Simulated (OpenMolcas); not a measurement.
# Cm⁶⁺ among point charges: CASSCF levels and susceptibility

Aim: the splitting of the states of Cm⁶⁺ in the field of 6 point charges, its lowest levels with spin-orbit coupling and its magnetic susceptibility.

Method: state-averaged CASSCF, spin-orbit coupling by RASSI with atomic mean-field integrals. Code: OpenMolcas 26.06.

### 1 Starting point

| Quantity | Value |
| --- | --- |
| Species | Cm⁶⁺ (curium, Z = 96, 90 electrons) |
| Basis | ANO-RCC-VDZP [8s7p5d3f1g], 84 functions |
| Scalar Hamiltonian | DKH2, point nucleus |
| Inactive shells | 1s 2s 2p 3s 3p 3d 4s 4p 4d 4f 5s 5p 5d 6s 6p |
| Active space | 4 electrons in 7 orbitals (5f) |
| Some configurations of this space | 5f⁴ |
| Orbitals | optimised for the highest spin of each parity, averaged over all roots |

The outer shells:

5f4
```
5f [↑ ][↑ ][↑ ][↑ ][  ][  ][  ]
```

The ion sits among 6 point charges of -1 e arranged as a trigonal antiprism (D3d), 2.42 Å from the ion, with a polar angle of 52.6° against the regular 54.74°.

Each step is its own input file, run in one work folder so that later steps find the files of earlier ones. Labels, J, g values, rates, χT and fits are worked out afterwards by a script from the matrices that RASSI stores. The input lists half of the charges; inversion (Group=XYZ) makes the rest.

### 2 One- and two-electron integrals

Input file a.inp:

```
&GATEWAY
Coord
1

Cm 0.0 0.0 0.0
Basis=ANO-RCC-VDZP
Group=XYZ
NoMove
AngMom=0.0 0.0 0.0
AMFI
XField
3 Angstrom 0
0.000000 1.921102 1.471655 -1.000000
1.663723 -0.960551 1.471655 -1.000000
1.663723 0.960551 -1.471655 -1.000000
&SEWARD
```

The run is started by

```bash
> OMP_NUM_THREADS=1 MOLCAS_MEM=2252 MOLCAS_PROJECT=a pymolcas a.inp > a.log
```

Output:

```text
Basis set label: CM.ANO-RCC...8S7P5D3F1G.

      Electronic valence basis set:
      ------------------
      Associated Effective Charge  96.000000 au
      Associated Actual Charge     96.000000 au
      Nuclear Model: Point charge

      Shell  nPrim  nBasis  Cartesian Spherical Contaminant
         s      26       8        X
         p      23       7        X
         d      17       5                 X
         f      13       3                 X
         g       5       1                 X
                  Relativistic Douglas-Kroll-Hess integrals:
                    - DKH order of Hamiltonian: 2
                    - DKH order of Properties : 0
                  Atomic mean-field integrals
```

### 3 CASSCF: quintets of even parity, 35 roots

Input file a.inp:

```
&RASSCF
FileOrb=start.orb
Symmetry=1
Spin=5
nActEl=4 0 0
Inactive=21 22
Ras2=0 7
CIRoot=35 35 1
SDav=35
CIMx=300
Iter=120 100
PrWF=0.3
OrbListing=Nothing
MaxOrb=0
>>> COPY $Project.JobIph JOB001
```

start.orb holds the contracted functions of the basis, ordered by shell, or the orbitals of the step before.

Output:

```text
Wave function specifications:
      -----------------------------

      Number of closed shell electrons          86
      Number of electrons in active shells       4
      Max number of holes in RAS1 space          0
      Max nr of electrons in RAS3 space          0
      Number of inactive orbitals               43
      Number of active orbitals                  7
      Number of secondary orbitals              34
      Spin quantum number                      2.0
      State symmetry                             1
Orbital specifications:
      -----------------------

      Symmetry species                           1   2
                                                ag  au
      Frozen orbitals                            0   0
      Inactive orbitals                         21  22
      Active orbitals                            0   7
      RAS1 orbitals                              0   0
      RAS2 orbitals                              0   7
      RAS3 orbitals                              0   0
      Secondary orbitals                        21  13
      Deleted orbitals                           0   0
      Number of basis functions                 42  42
      Number of CSFs                            35
      Number of root(s) required                35
      Iter CI   SX   CI       RASSCF       Energy    max ROT     max BLB   max BLB  Level Ln srch  Step   QN
          iter iter root      energy       change     param      element    value   shift minimum  type update
 Nr of preliminary CI iterations:   1
      Total energies have been shifted. Add               -31000.00 au
        1   1    8    0  -190.82470107    0.00E+00   1.65E-01*  22  35 2 -7.61E-01*  0.00   0.00    SX    NO
        2   1    6    0  -191.75406695   -9.29E-01*  2.44E-02   20  33 1  1.62E-01*  0.00   0.00    SX    NO
        3   1    5    0  -191.78463290   -3.06E-02*  8.35E-03   22  35 2 -2.73E-02*  0.00   0.00    SX    NO
        4   1    5    0  -191.78581548   -1.18E-03*  4.49E-03   18  31 1  1.13E-02*  0.00   0.00    SX    NO
        5   1    5    0  -191.78597499   -1.60E-04*  1.29E-03   19  32 1 -4.23E-03*  0.00   0.70    QN   YES
        6   1    4    0  -191.78601172   -3.67E-05*  7.97E-05   22  35 2 -1.21E-04*  0.00   1.01    QN   YES
        7   1    4    0  -191.78601179   -7.39E-08*  5.29E-05   20  24 2 -4.77E-05   0.00   1.43    QN   YES
        8   1    3    0  -191.78601181   -1.15E-08* -6.10E-06   22  35 2  9.78E-06   0.00   1.08    QN   YES
        9   1    3    0  -191.78601181   -2.69E-10   9.20E-07   22  35 2  2.31E-06   0.00   1.25    QN   YES
      Convergence after  9 iterations
       10   1    3    0  -191.78601181   -6.18E-11   9.20E-07   20  27 2 -1.50E-07   0.00   1.25    QN   YES
      Natural orbitals and occupation numbers for root  1
      sym 2:   0.760210   0.367338   0.799750   0.367338   0.760210   0.264498   0.680655
      Natural orbitals and occupation numbers for root  2
      sym 2:   0.829066   0.453628   0.543041   0.457590   0.959661   0.173129   0.583884
      Natural orbitals and occupation numbers for root  3
      sym 2:   0.956641   0.374066   0.805332   0.203142   0.654268   0.572931   0.433621
::    RASSCF root number  1 Total energy: -31191.84740356
::    RASSCF root number  2 Total energy: -31191.84730295
::    RASSCF root number  3 Total energy: -31191.84730295
::    RASSCF root number  4 Total energy: -31191.84711862
::    RASSCF root number  5 Total energy: -31191.84711862
::    RASSCF root number  6 Total energy: -31191.84702746
::    RASSCF root number  7 Total energy: -31191.84699297
::    RASSCF root number  8 Total energy: -31191.84624610
::    RASSCF root number  9 Total energy: -31191.84624610
::    RASSCF root number 10 Total energy: -31191.84623398
::    RASSCF root number 11 Total energy: -31191.84622199
::    RASSCF root number 12 Total energy: -31191.84615819
::    RASSCF root number 13 Total energy: -31191.84615819
::    RASSCF root number 14 Total energy: -31191.78709852
::    RASSCF root number 15 Total energy: -31191.78656173
::    RASSCF root number 16 Total energy: -31191.78610904
::    RASSCF root number 17 Total energy: -31191.78610904
::    RASSCF root number 18 Total energy: -31191.78608840
::    RASSCF root number 19 Total energy: -31191.78551586
::    RASSCF root number 20 Total energy: -31191.78540277
::    RASSCF root number 21 Total energy: -31191.78540277
::    RASSCF root number 22 Total energy: -31191.75240602
::    RASSCF root number 23 Total energy: -31191.75189029
::    RASSCF root number 24 Total energy: -31191.75181319
::    RASSCF root number 25 Total energy: -31191.75181319
::    RASSCF root number 26 Total energy: -31191.75138489
::    RASSCF root number 27 Total energy: -31191.75138489
::    RASSCF root number 28 Total energy: -31191.75034141
::    RASSCF root number 29 Total energy: -31191.75034141
::    RASSCF root number 30 Total energy: -31191.75025575
```

### 4 Reference wave functions, triplets of even parity, 162 roots

Input file a.inp:

```
&RASSCF
FileOrb=start.orb
Symmetry=1
Spin=3
nActEl=4 0 0
Inactive=21 22
Ras2=0 7
CIRoot=162 162 1
SDav=210
CIMx=300
Iter=120 100
PrWF=0.3
OrbListing=Nothing
MaxOrb=0
CIOnly
>>> COPY $Project.JobIph JOB002
```

The run is started by

```bash
> OMP_NUM_THREADS=1 MOLCAS_MEM=2252 MOLCAS_PROJECT=a pymolcas a.inp > a.log
```

Output:

```text
Wave function specifications:
      -----------------------------

      Number of closed shell electrons          86
      Number of electrons in active shells       4
      Max number of holes in RAS1 space          0
      Max nr of electrons in RAS3 space          0
      Number of inactive orbitals               43
      Number of active orbitals                  7
      Number of secondary orbitals              34
      Spin quantum number                      1.0
      State symmetry                             1
Orbital specifications:
      -----------------------

      Symmetry species                           1   2
                                                ag  au
      Frozen orbitals                            0   0
      Inactive orbitals                         21  22
      Active orbitals                            0   7
      RAS1 orbitals                              0   0
      RAS2 orbitals                              0   7
      RAS3 orbitals                              0   0
      Secondary orbitals                        21  13
      Deleted orbitals                           0   0
      Number of basis functions                 42  42
      Number of CSFs                           210
      Number of root(s) required               162
      Iter CI   SX   CI       RASSCF       Energy    max ROT     max BLB   max BLB  Level Ln srch  Step   QN
          iter iter root      energy       change     param      element    value   shift minimum  type update
 Nr of preliminary CI iterations:   1
        1   1    0    0-31191.69820927    0.00E+00   0.00E+00   29  42 2 -4.93E-03*  0.00   0.00    SX    NO
      Natural orbitals and occupation numbers for root  1
      sym 2:   0.601927   0.547309   0.594851   0.547308   0.594851   0.513636   0.600119
      Natural orbitals and occupation numbers for root  2
      sym 2:   0.612585   0.544435   0.598962   0.544435   0.598962   0.509231   0.591391
      Natural orbitals and occupation numbers for root  3
      sym 2:   0.592290   0.589942   0.583037   0.542941   0.557778   0.554946   0.579067
::    RASSCF root number  1 Total energy: -31191.76960097
::    RASSCF root number  2 Total energy: -31191.76959006
::    RASSCF root number  3 Total energy: -31191.76956638
::    RASSCF root number  4 Total energy: -31191.76956638
::    RASSCF root number  5 Total energy: -31191.76951492
::    RASSCF root number  6 Total energy: -31191.76951492
::    RASSCF root number  7 Total energy: -31191.76933221
::    RASSCF root number  8 Total energy: -31191.76933221
::    RASSCF root number  9 Total energy: -31191.76928405
::    RASSCF root number 10 Total energy: -31191.76918932
::    RASSCF root number 11 Total energy: -31191.76910751
::    RASSCF root number 12 Total energy: -31191.76910751
::    RASSCF root number 13 Total energy: -31191.76902995
::    RASSCF root number 14 Total energy: -31191.76902995
::    RASSCF root number 15 Total energy: -31191.76900288
::    RASSCF root number 16 Total energy: -31191.74941729
::    RASSCF root number 17 Total energy: -31191.74923871
::    RASSCF root number 18 Total energy: -31191.74923871
::    RASSCF root number 19 Total energy: -31191.74883070
::    RASSCF root number 20 Total energy: -31191.74883070
::    RASSCF root number 21 Total energy: -31191.74783018
::    RASSCF root number 22 Total energy: -31191.74768976
::    RASSCF root number 23 Total energy: -31191.74768976
::    RASSCF root number 24 Total energy: -31191.74753660
::    RASSCF root number 25 Total energy: -31191.74729184
::    RASSCF root number 26 Total energy: -31191.74729184
::    RASSCF root number 27 Total energy: -31191.74250815
::    RASSCF root number 28 Total energy: -31191.74233304
::    RASSCF root number 29 Total energy: -31191.74233304
::    RASSCF root number 30 Total energy: -31191.74186697
```

CIOnly: the orbitals of an earlier block are kept, and only the CI is solved.

### 5 CASSCF: singlets of even parity, 162 roots

Input file a.inp:

```
&RASSCF
FileOrb=start.orb
Symmetry=1
Spin=1
nActEl=4 0 0
Inactive=21 22
Ras2=0 7
CIRoot=162 162 1
SDav=196
CIMx=300
Iter=120 100
PrWF=0.3
OrbListing=Nothing
MaxOrb=0
CIOnly
>>> COPY $Project.JobIph JOB003
```

Output:

```text
Wave function specifications:
      -----------------------------

      Number of closed shell electrons          86
      Number of electrons in active shells       4
      Max number of holes in RAS1 space          0
      Max nr of electrons in RAS3 space          0
      Number of inactive orbitals               43
      Number of active orbitals                  7
      Number of secondary orbitals              34
      Spin quantum number                      0.0
      State symmetry                             1
Orbital specifications:
      -----------------------

      Symmetry species                           1   2
                                                ag  au
      Frozen orbitals                            0   0
      Inactive orbitals                         21  22
      Active orbitals                            0   7
      RAS1 orbitals                              0   0
      RAS2 orbitals                              0   7
      RAS3 orbitals                              0   0
      Secondary orbitals                        21  13
      Deleted orbitals                           0   0
      Number of basis functions                 42  42
      Number of CSFs                           196
      Number of root(s) required               162
      Iter CI   SX   CI       RASSCF       Energy    max ROT     max BLB   max BLB  Level Ln srch  Step   QN
          iter iter root      energy       change     param      element    value   shift minimum  type update
 Nr of preliminary CI iterations:   1
        1   1    0    0-31191.63429588    0.00E+00   0.00E+00   29  42 2 -8.61E-03*  0.00   0.00    SX    NO
      Natural orbitals and occupation numbers for root  1
      sym 2:   0.650963   0.779785   0.497377   0.135559   0.650961   0.497599   0.787757
      Natural orbitals and occupation numbers for root  2
      sym 2:   0.650961   0.779785   0.497599   0.135559   0.650963   0.497377   0.787757
      Natural orbitals and occupation numbers for root  3
      sym 2:   0.679275   0.679301   0.187565   0.897958   0.188585   0.672287   0.695030
::    RASSCF root number  1 Total energy: -31191.72338789
::    RASSCF root number  2 Total energy: -31191.72338789
::    RASSCF root number  3 Total energy: -31191.72293204
::    RASSCF root number  4 Total energy: -31191.72293204
::    RASSCF root number  5 Total energy: -31191.72266097
::    RASSCF root number  6 Total energy: -31191.72265736
::    RASSCF root number  7 Total energy: -31191.72248741
::    RASSCF root number  8 Total energy: -31191.72248741
::    RASSCF root number  9 Total energy: -31191.72235544
::    RASSCF root number 10 Total energy: -31191.72235544
::    RASSCF root number 11 Total energy: -31191.72223160
::    RASSCF root number 12 Total energy: -31191.72221849
::    RASSCF root number 13 Total energy: -31191.72209682
::    RASSCF root number 14 Total energy: -31191.72209682
::    RASSCF root number 15 Total energy: -31191.72200337
::    RASSCF root number 16 Total energy: -31191.72200337
::    RASSCF root number 17 Total energy: -31191.72196975
::    RASSCF root number 18 Total energy: -31191.70939681
::    RASSCF root number 19 Total energy: -31191.70920772
::    RASSCF root number 20 Total energy: -31191.70920772
::    RASSCF root number 21 Total energy: -31191.70886267
::    RASSCF root number 22 Total energy: -31191.70886267
::    RASSCF root number 23 Total energy: -31191.69989302
::    RASSCF root number 24 Total energy: -31191.69957831
::    RASSCF root number 25 Total energy: -31191.69957831
::    RASSCF root number 26 Total energy: -31191.69798837
::    RASSCF root number 27 Total energy: -31191.69798836
::    RASSCF root number 28 Total energy: -31191.69745681
::    RASSCF root number 29 Total energy: -31191.69745680
::    RASSCF root number 30 Total energy: -31191.69725368
```

CIOnly: the orbitals of an earlier block are kept, and only the CI is solved.

(Part 1 of 2 ends here.)

Run time: the OpenMolcas run behind this took 71 s of wall time on one thread of Arm Neoverse V1. The host was shared with other jobs.
